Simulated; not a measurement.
**InBi (F-43m): supercell folding check from a Python script**

Aim: a supercell folding check, for InBi (F-43m), run from a script.

Program: an electronic-structure code, driven from Python. Level of theory: DFT PBEsol, plane waves, PAW. These are calculated values, not measurements.

## (1) The system

It takes space group F-43m (No. 216, cubic). Conventional cell: a = 6.767 Å, b = 6.767 Å, c = 6.767 Å, α = 90.00°, β = 90.00°, γ = 90.00°. In (site symmetry -43m) has 4 Bi at 2.93 Å as nearest neighbours. Bi (site symmetry -43m) is surrounded by 4 In at 2.93 Å.

The script reads inbi.vasp:

```text
InBi
1.0
   0.00000000    3.38353831    3.38353831
   3.38353831    0.00000000    3.38353831
   3.38353831    3.38353831    0.00000000
In Bi
1 1
Direct
   0.00000000    0.00000000    0.00000000
   0.25000000    0.25000000    0.25000000
```

## (2) The script

The input, run_fold.py:

```python
"""Band folding check for InBi."""

import dft as az
from ase.io import read
from tabulate import tabulate

atoms = read("inbi.vasp", format="vasp")
xtal = az.Crystal.from_ase(atoms)

# the mesh shrinks as the cell grows, so that all cells sample the same points
mesh = (4, 4, 4)
rows = []
for repeats in [(1, 1, 1), (1, 2, 1), (2, 2, 1)]:
    model = (
        xtal.supercell(*repeats).calculation()
        .occupations(az.OccupationsMethod.FERMI_DIRAC, width=0.05)
        .basis(450)
        .functional("pbesol")
        .kpoints(*(k // n for k, n in zip(mesh, repeats)))
    )
    rep = model.run().report
    n = len(rep["lattice"]["sites"])
    rows.append((repeats, n, rep["free_energy_ev"] / n, rep["fermi_energy_ev"], rep["n_kpoints"], rep["n_symmetry_ops"]))
print(tabulate(rows, headers=["repeats", "atoms", "F/atom eV", "Fermi level eV", "k-points", "symmetry operations"], floatfmt=".4f", tablefmt="github"))
```

## (3) The run

On the command line:

```
$ python run_fold.py
```

Log:

```text
| repeats   |   atoms |   F/atom eV |   Fermi level eV |   k-points |   symmetry operations |
|-----------|---------|-------------|------------------|------------|-----------------------|
| (1, 1, 1) |       2 |  -8883.5761 |           6.6159 |          8 |                    24 |
| (1, 2, 1) |       4 |  -8883.5761 |           6.6158 |          8 |                    12 |
| (2, 2, 1) |       8 |  -8883.5761 |           6.6159 |          8 |                    16 |
```

Wall time 11 s (1 thread of AMD EPYC 7R43 (Zen 3), shared host); peak memory 0.67 GiB.

## (4) What the script built

Run 3 starts from these 8 atoms:

```xyz
8
Lattice="0.000 6.767 6.767 6.767 0.000 6.767 3.384 3.384 0.000" Properties=species:S:1:pos:R:3 pbc="T T T"
In    0.000    0.000    0.000
Bi    1.692    1.692    1.692
In    3.384    0.000    3.384
Bi    5.075    1.692    5.075
In    0.000    3.384    3.384
Bi    1.692    5.075    5.075
In    3.384    3.384    6.767
Bi    5.075    5.075    8.459
```

Lines on the test bed's own set-up are left out of the output.

## (5) The runs side by side

One row for each of the 3 runs:

```
run          system     k mesh  energy from run 2 (meV/atom)  SCF cycles  CPU time (s)
  1  InBi (2 atoms)  [4, 4, 4]                          0.00           6          0.85
  2  InBi (4 atoms)  [4, 2, 4]                          0.00           6             2
  3  InBi (8 atoms)  [2, 2, 4]                          0.00           6           6.5
```

Energies are free energies F = E - TS of the smeared occupations. 

## (6) Summary of results

| quantity | value |
| --- | --- |
| runs compared | 3 |
| largest difference per atom | 0.000 meV |

**Reading.** Cells and meshes that sample the same points give the same energy per atom. In CPU time, run 3 (InBi (8 atoms)) cost about 7.6 times as much as run 1 (InBi (2 atoms)). What to keep in mind:
- The mesh is modest for a metal, so energies can be off by several to tens of meV an atom and pressures by half a GPa or more; differences at equal mesh fare better.
- Spin-orbit coupling, which matters for elements this heavy, is left out.
- The structure comes from a database of computed cells and needn't be a stable or known phase.
- The count of operations in a supercell holds its pure translations too, and an uneven repeat can lower the point group.
